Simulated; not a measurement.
# Au on Pt (111), part 3 of 3

This session takes Pt and sets out to find where and how strongly Au adsorbs.

DFT RPBE, scalar-relativistic, plane waves, PAW. The steps go on from the part before.

## Step 4: Au put at a bridge (Pt-Pt) site

Input file input.yaml:

```yaml
crystal:
  lattice:
    - [2.8233810868, 0.0, 0.0]
    - [-1.4116905434, 2.4451197457, 0.0]
    - [0.0, 0.0, 25.915843012]
  atoms:
    - { symbol: Pt, position: [0.6666666667, 0.3333333333, 0.3279847002] }
    - { symbol: Pt, position: [0.3333333333, 0.6666666667, 0.4169372766] }
    - { symbol: Pt, position: [0.0, 0.0, 0.5047676286] }
    - { symbol: Pt, position: [0.6666666667, 0.3333333333, 0.5940922106] }
    - { symbol: Au, position: [0.1666666667, -0.1666666667, 0.6843844692] }
basis:
  ecutwfc: 420
kpoints:
  mp_grid: { grid: [12, 12, 1] }
hamiltonian:
  xc: rpbe
scf:
  occupations: { method: gaussian, width: 0.1 }
output:
  forces: true
  eigenvalues: true
  write_density: true
  write_potential: true
  elf: true
  volumetric_format: npy
relax:
  adjacent_minimum: "off"
  f_tol: 0.03
  max_steps: 70
  constraints: [{ sites: [0, 1] }]
efield:
  axis: 3
  dipole_correction: true
```

Run with:

```bash
> dft run input.yaml --threads 2 --pin off --max-ram 5120MiB --backend cpu --events-out ev --progress --plain --runs-dir out
```

The log of the run:

```text
[... 122 lines left out ...]
SCF 7 converged in 11 iterations: F = -63309.803961 eV  dr2 = 3.27e-9
relax step   7: F+E_penalty+E_count = -63309.80396138 eV  Δ(F+E_penalty+E_count) = -1.025e-3 eV  max|allowed force component| = 1.461e-2 eV/Å  Δτ_max = 0.1589 Å  (11 SCF iters, accepted)
SCF converged after 11 iterations
Free energy (F): -63309.803961 eV
Harris-Foulkes:  -63309.803961 eV  (|F-HF|=2.18e-10)
Internal energy: -63309.758709 eV  (E = F + TS)
E sigma→0 (E₀):  -63309.781335 eV
Entropy (-TS):   -0.045252 eV (-9.050 meV/atom)
Fermi energy:    6.734490 eV
Dipole field:    D = 0.014715 V/Å  (p = 0.014549 e·Å, saw-weighted, corrected)
Work function:   Φ+ = 5.1770 eV   Φ− = 5.5584 eV
Levels:          The Fermi level and band energies are counted from a zero that moves with the ramp; work functions are not
--- Per-component energies (eV) ---
  E_band       = -2136.936316
  E_kinetic    = 3148.526433
  E_local      = -150810.597282  (includes V_loc(G=0)·N_el)
  E_nonlocal   = 871.303722
  E_hartree    = 73822.876587
  E_xc         = -1272.519589
  E_vxc        = -1480.567680  (∫ρ·V_xc dr)
  E_paw        = -47591.084440  (= ΣΔE_a)
  E_vpaw       = -1511.246000  (= ΣTr[D̂ρ^β])
  E_aug_tail   = 0.002332  (compensation charges beyond the density's cutoff)
  E_efield     = 0.000107  (sawtooth field / dipole correction)
  E_vefield    = -0.103259  (∫n·V_field dr)
  E_ewald      = 58521.929910
  E_core_change = -0.196490  (= ΣΔE_core)
  E_smearing   = -0.045252  (= −TS)
  E_closure    = -0.000000  (closes the sum)
  Σ components = -63309.803961   (vs F -63309.803961, Δ=0.00e0)
--- Forces (eV/Å), atoms counted from 1 ---
  atom   1  Pt    -0.00435185     0.00251254    -0.11153355
  atom   2  Pt     0.01005944    -0.00580782     0.09870826
  atom   3  Pt    -0.00161144     0.00093036     0.00061175
  atom   4  Pt    -0.00337266     0.00194721     0.01461357
  atom   5  Au    -0.00072199     0.00041684    -0.00239509
  max |Σ_I F_I| component: 4.94e-6 eV/Å
--- Band table (eV; the first three rows and the last of 43) ---
  k-point 0: bands = ["-98.0706", "-91.5394", "-91.5219", "-91.2673", "-91.0555", "-49.4944", "-49.4942", "-49.4572", "-45.9004", "-45.7055", "-45.6435", "-45.6389", "-45.6095", "-45.6064", "-45.4252", "-45.4233", "-45.3827", "-45.2443", "-45.2430", "-45.0897", "-2.4419", "-1.4981", "-0.6390", "-0.0151", "0.1358", "2.7138", "2.8320", "2.8322", "3.1901", "3.3454", "3.3466", "3.3962", "3.4413", "3.4456", "3.6643", "3.6652", "3.9241", "3.9250", "4.3980", "4.6601", "4.6627", "5.2353", "5.2666", "5.5407", "5.5422", "6.1764", "6.1825", "6.4039", "6.6761", "6.6903", "7.2845", "11.5010", "12.0554", "12.6000", "13.8164"]
[... 3 lines left out ...]
--- Relaxed structure (7 steps of the walk, 7 accepted, 0 SCFs on fresh bases) ---
  F+E_penalty+E_count = -63309.80396138 eV   max|allowed force component| = 1.461e-2 eV/Å
  atoms:
    - { symbol: Pt, position: [0.6666666667, 0.3333333333, 0.3279847002] }
    - { symbol: Pt, position: [0.3333333333, 0.6666666667, 0.4169372766000001] }
    - { symbol: Pt, position: [0.002256840146105636, -0.002256840146105632, 0.5052545619513539] }
    - { symbol: Pt, position: [0.6710710938777585, 0.32892890612224146, 0.5946981050900148] }
    - { symbol: Au, position: [0.33867217896689444, -0.3386721789668944, 0.690862750891657] }
```

It took 5.7 min on 2 threads of Arm Neoverse N1, shared host; peak memory 0.63 GiB.

The relaxation lowered the energy by 0.127 eV over 7 steps; the largest move was 0.86 Å.

Read from this run: work function 5.18 eV (top face), 5.56 eV (bottom face); dipole along +c 0.015 e·Å per cell.

Plane-averaged electrostatic potential energy of an electron across the slab, counted from the Fermi level:

z (Å), V (eV) and a bar:
```
     2.59       5.56 ##############################
     3.17       5.56 ##############################
     3.46       5.56 ##############################
     4.03       5.56 ##############################
     4.32       5.56 ##############################
     4.90       5.56 ##############################
     5.18       5.55 ##############################
     5.76       5.53 ##############################
     6.05       5.49 ##############################
     6.62       5.20 ##############################
     6.91       4.75 #############################
     7.49       1.25 #########################
     7.77      -5.37 ##################
     8.35     -21.96 #
     8.64     -22.14 
     9.21      -6.17 #################
     9.50      -0.26 ########################
    10.08      -6.17 #################
    10.37     -15.65 #######
    10.94     -22.42 
    11.23     -16.06 #######
    11.81      -0.66 #######################
    12.09      -0.68 #######################
    12.67     -16.11 #######
    12.96     -22.43 
    13.53     -15.63 #######
    13.82      -6.15 #################
    14.40      -0.25 ########################
    14.69      -5.97 ##################
    15.26     -22.14 
    15.55     -22.32 
    16.13      -6.29 #################
    16.41       0.12 ########################
    16.99      -0.98 #######################
    17.28      -8.14 ###############
    17.85     -17.64 #####
    18.14     -16.31 #######
    18.72      -2.81 #####################
    19.00       2.03 ##########################
    19.58       4.57 #############################
    19.87       4.91 #############################
    20.44       5.12 ##############################
    20.73       5.15 ##############################
    21.31       5.17 ##############################
    21.60       5.17 ##############################
    22.17       5.18 ##############################
    22.46       5.18 ##############################
    23.04       5.18 ##############################
    23.32       5.18 ##############################
    23.90       5.18 ##############################
```

Axes a, b and c in the maps are those of this run's conventional cell (a, b, c = 4.890, 2.823, 25.916 Å).

Density in a lattice plane of the grid's cell (edges 4.89 and 25.92 Å, at 0.000 of the third edge), which holds Pt and Au.

Ten even steps from ' ' (0.00 e/Å³) to '@' (12.19 e/Å³):
```
            
            
            
            
            
  ..@@..    
            
      ..@@..
            
@@..      ..
    ..      
  ..**      
        ==  
        ::  
            
            
            
            
            
            
```
Columns run along the first of these edges and rows up along the second, over one cell in 6 and 20 even steps from the bottom left corner. Atoms in the plane (fractional): Pt at (0.67, 0.33), Pt at (0.33, 0.42), Pt at (0.00, 0.51), Pt at (0.67, 0.59), Au at (0.34, 0.69).

ELF in the same plane.

Ten even steps from '0' (0.00) to '9' (0.69):
```
000000
000000
000000
000000
123211
359633
124322
343596
331333
963336
335313
259433
233485
333474
000010
000000
000000
000000
000000
000000
```
Columns run along the first of these edges and rows up along the second, over one cell in 6 and 20 even steps from the bottom left corner. Atoms in the plane (fractional): Pt at (0.67, 0.33), Pt at (0.33, 0.42), Pt at (0.00, 0.51), Pt at (0.67, 0.59), Au at (0.34, 0.69).

Both are smooth fields of the valence electrons: close to the nuclei they are not physical.

## Step 5: Start: Au, hollow (nearest Pt)

Changes to input.yaml since step 4:

```diff
@@ -10,3 +10,3 @@
     - { symbol: Pt, position: [0.6666666667, 0.3333333333, 0.5940922106] }
-    - { symbol: Au, position: [0.1666666667, -0.1666666667, 0.6843844692] }
+    - { symbol: Au, position: [0.3333333333, 0.6666666667, 0.6782106395] }
 basis:
@@ -22,6 +22,2 @@
   eigenvalues: true
-  write_density: true
-  write_potential: true
-  elf: true
-  volumetric_format: npy
 relax:
```

Run with:

```bash
> dft run input.yaml --threads 2 --pin off --max-ram 5120MiB --backend cpu --events-out ev --progress --plain --runs-dir out
```

The log of the run:

```text
Warning: RAYON_NUM_THREADS=2 ignored (pool sized by the plan → 2); use --threads N
Engine: dft, aarch64-unknown-linux-gnu
Pseudopotentials: kind: paw
Pseudopotential: Pt, paw, valence charge 18, recommended cutoff 420 eV (normal), Pt.paw
Pseudopotential: Au, paw, valence charge 19, recommended cutoff 420 eV (normal), Au.paw
Functional definition: RPBE
  parameter kappa = 0.804
  parameter beta = 0.06672455060314922
  exchange = rpbe_x(kappa = kappa, mu = beta*pi^2/3)
  correlation = pbe_c(beta = beta)
Crystal: 5 atoms, lattice volume = 178.910 Å³
Basis set: ecut = 420 eV, 3531 PW (Γ), exchange–correlation on 40×40×360 points (8 copies of the dense FFT grid, shifted against one another)
Bands: 55, of which v1, the nominal top of the filled ones, is band 46 counted from 1 (45 counted from 0)
Symmetry: 6 space group operations
Space group: P3m1 (ITA 156), of the structure as read, at distance tolerance 5.6e-5 Å
k-points: 19 of 144 (time reversal used)
Non-local potential: Pt, projectors of the file, l = 0: 3, l = 1: 2, l = 2: 2, l = 3: 1
Non-local potential: Au, projectors of the file, l = 0: 3, l = 1: 2, l = 2: 2, l = 3: 1
PAW form: soft (Blöchl's): semilocal exchange-correlation on the pseudo side does not see the compensation charge
PAW frozen core: Pt, regenerated for the run's functional, and the local potential with it (the file was generated under x = pbe(κ = 0.804, μ = 0.2195149727645171), c = pbe(β = 0.06672455060314922))
PAW frozen core: Au, regenerated for the run's functional, and the local potential with it (the file was generated under x = pbe(κ = 0.804, μ = 0.2195149727645171), c = pbe(β = 0.06672455060314922))
PAW one-centre angular grid: Pt, 590 points (default); XC on 64 Gauss nodes
PAW one-centre angular grid: Au, 590 points (default); XC on 64 Gauss nodes
Initial density: superposition of atomic densities (neutral atoms: chi_scale 0, normalization atom), corrected by the library's trained network
Initial wavefunctions: pseudopotential atomic-orbital guess
Functional: x = rpbe, c = pbe(β = 0.06672455060314922)
SCF iter   1: F=—  HF=-63309.631022 eV  |F-HF|=—  |Δ(HF+E_count)|=         —  Δρ=1.22e-2  dr2=3.05e0  ethr=1.77e-3  p=0.020 e·Å  D=2.04e-2 V/Å  ΔV_dip=-0.53 eV  dr2_dipole=2.93e-1  V_vac-E_F(+/−)=4.60/5.13 eV  ⟨swp⟩=8.2  Hψ=4484  notcnv=0  defer=10
efield: sawtooth ramp at fractional position 0.9531 (placed from the atoms, in the widest stretch of the axis that holds none; the zero of the levels goes with the place), width 0.1000; the density the first Hamiltonian is built on has a dipole p = 0.020 e·Å; the dipole correction subtracts the counter field D = 2.04e-2 V/Å, which shifts the + side's vacuum level by -0.53 eV against the − side's; the planar-averaged density in the ramp window peaks in size at 2.4e-5 e/Å³
preconditioner: auto → LDOS  [metal: Δε(μ)=0.018 eV  Ē_g=7.839 eV  σ=0.100 eV  W_gap=0.10  n_scr=20 (ndim 8)  ℏωp=19.8 eV  f_vac=0.518  D(μ)=8.71/eV (n_scr^D=102)  β→1.0]
SCF iter   2: F=—  HF=-63309.583550 eV  |F-HF|=—  |Δ(HF+E_count)|=   4.75e-2  Δρ=6.37e-3  dr2=2.83e-1  ethr=1.77e-3  p=0.020 e·Å  D=2.05e-2 V/Å  ΔV_dip=-0.53 eV  dr2_dipole=1.91e-2  V_vac-E_F(+/−)=4.95/5.48 eV  ⟨swp⟩=1.9  Hψ=1279  notcnv=0  defer=38
SCF iter   3: F=—  HF=-63309.577644 eV  |F-HF|=—  |Δ(HF+E_count)|=   5.91e-3  Δρ=3.11e-3  dr2=1.35e-1  ethr=3.11e-4  p=0.017 e·Å  D=1.74e-2 V/Å  ΔV_dip=-0.45 eV  dr2_dipole=1.55e-2  V_vac-E_F(+/−)=5.01/5.46 eV  ⟨swp⟩=2.3  Hψ=1299  notcnv=0  defer=46
SCF iter   4: F=—  HF=-63309.572271 eV  |F-HF|=—  |Δ(HF+E_count)|=   5.37e-3  Δρ=1.13e-3  dr2=9.91e-3  ethr=1.49e-4  p=0.019 e·Å  D=1.89e-2 V/Å  ΔV_dip=-0.49 eV  dr2_dipole=2.66e-4  V_vac-E_F(+/−)=5.06/5.55 eV  ⟨swp⟩=2.1  Hψ=1221  notcnv=0  defer=46
SCF iter   5: F=—  HF=-63309.571807 eV  |F-HF|=—  |Δ(HF+E_count)|=   4.64e-4  Δρ=5.90e-4  dr2=2.23e-3  ethr=1.09e-5  p=0.018 e·Å  D=1.82e-2 V/Å  ΔV_dip=-0.47 eV  dr2_dipole=5.40e-8  V_vac-E_F(+/−)=5.07/5.54 eV  ⟨swp⟩=1.7  Hψ=1311  notcnv=0  defer=44
SCF iter   6: F=—  HF=-63309.571738 eV  |F-HF|=—  |Δ(HF+E_count)|=   6.91e-5  Δρ=2.40e-4  dr2=3.88e-4  ethr=2.45e-6  p=0.018 e·Å  D=1.84e-2 V/Å  ΔV_dip=-0.48 eV  dr2_dipole=7.47e-8  V_vac-E_F(+/−)=5.06/5.54 eV  ⟨swp⟩=1.5  Hψ=1044  notcnv=0  defer=41
SCF iter   7: F=-63309.571734 eV  HF=-63309.571751 eV  |F-HF|=1.68e-5  |Δ(HF+E_count)|=   1.29e-5  Δρ=6.59e-5  dr2=1.92e-5  ethr=2.47e-8  p=0.018 e·Å  D=1.85e-2 V/Å  ΔV_dip=-0.48 eV  dr2_dipole=2.07e-6  V_vac-E_F(+/−)=5.07/5.55 eV  ⟨swp⟩=13.7  Hψ=5870  notcnv=0
SCF 1 converged in 7 iterations: F = -63309.571734 eV  dr2 = 1.92e-5
relax step   1: F+E_penalty+E_count = -63309.57173414 eV  Δ(F+E_penalty+E_count) = +0.000e0 eV  max|allowed force component| = 1.841e0 eV/Å  Δτ_max = 0.0000 Å  (7 SCF iters, dr2 threshold 2.25e-5 eV, accepted)
[... 12 lines left out ...]
relax step   2: F+E_penalty+E_count = -63309.76972739 eV  Δ(F+E_penalty+E_count) = -1.980e-1 eV  max|allowed force component| = 6.397e-1 eV/Å  Δτ_max = 0.1948 Å  (6 SCF iters, dr2 threshold 1.00e-4 eV, accepted)
[... 11 lines left out ...]
relax step   3: F+E_penalty+E_count = -63309.79952222 eV  Δ(F+E_penalty+E_count) = -2.979e-2 eV  max|allowed force component| = 1.622e-1 eV/Å  Δτ_max = 0.2000 Å  (8 SCF iters, dr2 threshold 2.56e-5 eV, accepted)
[... 15 lines left out ...]
relax step   4: F+E_penalty+E_count = -63309.80394934 eV  Δ(F+E_penalty+E_count) = -4.427e-3 eV  max|allowed force component| = 2.644e-2 eV/Å  Δτ_max = 0.0724 Å  (10 SCF iters, dr2 threshold 1.69e-6 eV, accepted)
[... 6 lines left out ...]
relax step   5: F+E_penalty+E_count = -63309.80394934 eV  Δ(F+E_penalty+E_count) = -2.867e-9 eV  max|allowed force component| = 2.648e-2 eV/Å  Δτ_max = 0.0000 Å  (2 SCF iters, accepted)
SCF converged after 2 iterations
Free energy (F): -63309.803949 eV
Harris-Foulkes:  -63309.803949 eV  (|F-HF|=4.29e-8)
Internal energy: -63309.758625 eV  (E = F + TS)
E sigma→0 (E₀):  -63309.781287 eV
Entropy (-TS):   -0.045324 eV (-9.065 meV/atom)
Fermi energy:    6.734332 eV
Dipole field:    D = 0.014791 V/Å  (p = 0.014624 e·Å, saw-weighted, corrected)
Work function:   Φ+ = 5.1751 eV   Φ− = 5.5584 eV
Levels:          The Fermi level and band energies are counted from a zero that moves with the ramp; work functions are not
--- Per-component energies (eV) ---
  E_band       = -2137.137909
  E_kinetic    = 3148.586664
  E_local      = -150944.289128  (includes V_loc(G=0)·N_el)
  E_nonlocal   = 871.301590
  E_hartree    = 73889.671305
  E_xc         = -1272.546108
  E_vxc        = -1480.605142  (∫ρ·V_xc dr)
  E_paw        = -47591.087488  (= ΣΔE_a)
  E_vpaw       = -1511.249718  (= ΣTr[D̂ρ^β])
  E_aug_tail   = 0.002332  (compensation charges beyond the density's cutoff)
  E_efield     = 0.000108  (sawtooth field / dipole correction)
  E_vefield    = -0.209303  (∫n·V_field dr)
  E_ewald      = 58588.798590
  E_core_change = -0.196490  (= ΣΔE_core)
  E_smearing   = -0.045324  (= −TS)
  E_closure    = -0.000000  (closes the sum)
  Σ components = -63309.803949   (vs F -63309.803949, Δ=0.00e0)
--- Forces (eV/Å), atoms counted from 1 ---
  atom   1  Pt     0.00000000    -0.00000000    -0.11214174
  atom   2  Pt     0.00000000    -0.00000000     0.10353779
  atom   3  Pt    -0.00000000     0.00000000    -0.02297444
  atom   4  Pt     0.00000000     0.00000000     0.02647978
  atom   5  Au    -0.00000000     0.00000000     0.00510147
  max |Σ_I F_I| component: 2.87e-6 eV/Å
--- Band table (eV; the first three rows and the last of 19) ---
  k-point 0: bands = ["-98.0731", "-91.5415", "-91.5222", "-91.2711", "-91.0557", "-49.4966", "-49.4966", "-49.4604", "-45.9020", "-45.7074", "-45.6428", "-45.6428", "-45.6086", "-45.6086", "-45.4275", "-45.4275", "-45.3877", "-45.2438", "-45.2438", "-45.0898", "-2.4468", "-1.5028", "-0.6418", "-0.0192", "0.1353", "2.7108", "2.8292", "2.8292", "3.1912", "3.3440", "3.3440", "3.3958", "3.4401", "3.4401", "3.6593", "3.6593", "3.9240", "3.9240", "4.3973", "4.6584", "4.6584", "5.2494", "5.2494", "5.5378", "5.5378", "6.1791", "6.1791", "6.4040", "6.6830", "6.6830", "7.2847", "11.5021", "12.0560", "12.6067", "13.8245"]
[... 3 lines left out ...]
--- Relaxed structure (5 steps of the walk, 5 accepted, 0 SCFs on fresh bases) ---
  F+E_penalty+E_count = -63309.80394934 eV   max|allowed force component| = 2.648e-2 eV/Å
  atoms:
    - { symbol: Pt, position: [0.6666666666666666, 0.3333333333333333, 0.3279847001999999] }
    - { symbol: Pt, position: [0.3333333333333333, 0.6666666666666666, 0.4169372766] }
    - { symbol: Pt, position: [6.015530086205159e-19, 1.9515942105028133e-33, 0.5052788375701558] }
    - { symbol: Pt, position: [0.6666666666666666, 0.3333333333333333, 0.5945848720033228] }
    - { symbol: Au, position: [0.3333333333333333, 0.6666666666666666, 0.6906497792067555] }
```

It took 81 s on 2 threads of Arm Neoverse N1, shared host; peak memory 0.5 GiB.

Step by step:

| step | E - E(step 1) (eV/cell) | largest force component (eV/Å) |
| --- | --- | --- |
| 1 | 0.0000 | 1.8410 |
| 2 | -0.1980 | 0.6397 |
| 3 | -0.2278 | 0.1622 |
| 4 | -0.2322 | 0.0264 |
| 5 | -0.2322 | 0.0265 |

Step 1 is the start.

Read from this run: work function 5.18 eV (top face), 5.56 eV (bottom face); dipole along +c 0.015 e·Å per cell.

Plane-averaged electrostatic potential energy of an electron across the slab, counted from the Fermi level:

z (Å), V (eV) and a bar:
```
     2.59       5.56 ##############################
     2.88       5.56 ##############################
     3.46       5.56 ##############################
     3.74       5.56 ##############################
     4.32       5.56 ##############################
     4.61       5.56 ##############################
     5.18       5.55 ##############################
     5.47       5.54 ##############################
     6.05       5.49 ##############################
     6.33       5.40 ##############################
     6.91       4.75 #############################
     7.20       3.71 ############################
     7.77      -5.37 ##################
     8.06     -15.15 ########
     8.64     -22.14 
     8.93     -15.67 #######
     9.50      -0.26 ########################
     9.79      -0.32 ########################
    10.37     -15.65 #######
    10.65     -22.25 
    11.23     -16.06 #######
    11.52      -6.64 #################
    12.09      -0.67 #######################
    12.38      -6.67 #################
    12.96     -22.43 
    13.25     -22.25 
    13.82      -6.18 #################
    14.11      -0.35 ########################
    14.69      -6.07 ##################
    14.97     -15.53 #######
    15.55     -22.29 
    15.84     -15.76 #######
    16.41       0.14 ########################
    16.70       1.39 ##########################
    17.28      -8.30 ###############
    17.57     -14.99 ########
    18.14     -16.25 #######
    18.43     -10.64 #############
    19.00       2.08 ##########################
    19.29       3.83 ############################
    19.87       4.91 #############################
    20.16       5.05 #############################
    20.73       5.15 ##############################
    21.02       5.16 ##############################
    21.60       5.17 ##############################
    21.88       5.17 ##############################
    22.46       5.17 ##############################
    22.75       5.17 ##############################
    23.32       5.17 ##############################
    23.61       5.17 ##############################
```

## Step 6: Adsorption of Au: the sites compared

No run of the free adsorbate is at hand at this level, so energies count from the lowest end. Places are fractions of a and b; there is one adsorbate per 6.9 Å². Heights count from the highest slab atom, and bonded means within 1.25 times the sum of covalent radii.

| start | ends at | energy over the lowest (eV) | height (Å) | shortest contact (Å) | Δφ, top (eV) | Δ dipole (e·Å) |
| --- | --- | --- | --- | --- | --- | --- |
| top (Pt) at (0.67, 0.33) | (0.67, 0.33), 1 bonded | 0.15 | 2.83 | Au–Pt 2.83 | -0.59 | +0.023 |
| hollow (nearest Pt) at (0.00, 0.00) | (0.00, 0.00), 3 bonded | 0.03 | 2.52 | Au–Pt 3.00 | -0.39 | +0.015 |
| bridge (Pt-Pt) at (0.17, 0.83) | (0.34, 0.66), 3 bonded | 0.00 | 2.49 | Au–Pt 2.98 | -0.39 | +0.015 |
| hollow (nearest Pt) at (0.33, 0.67) | (0.33, 0.67), 3 bonded | 0.00 | 2.49 | Au–Pt 2.98 | -0.39 | +0.015 |

## Step 7: Results

What follows sums up all 3 parts.

| quantity | value |
| --- | --- |
| Au: lowest end | from the bridge (Pt-Pt) start, 3 bonded, 2.49 Å high |

What this shows: On the way to the lowest end the anchoring atom slid 0.8 Å from where it was put. It lowers the work function by 0.39 eV, as a dipole layer with its positive end outwards does. A start on a symmetric site keeps its symmetry, so an end may be a saddle point and not a minimum. Spin-orbit coupling is left out for Au, Pt.
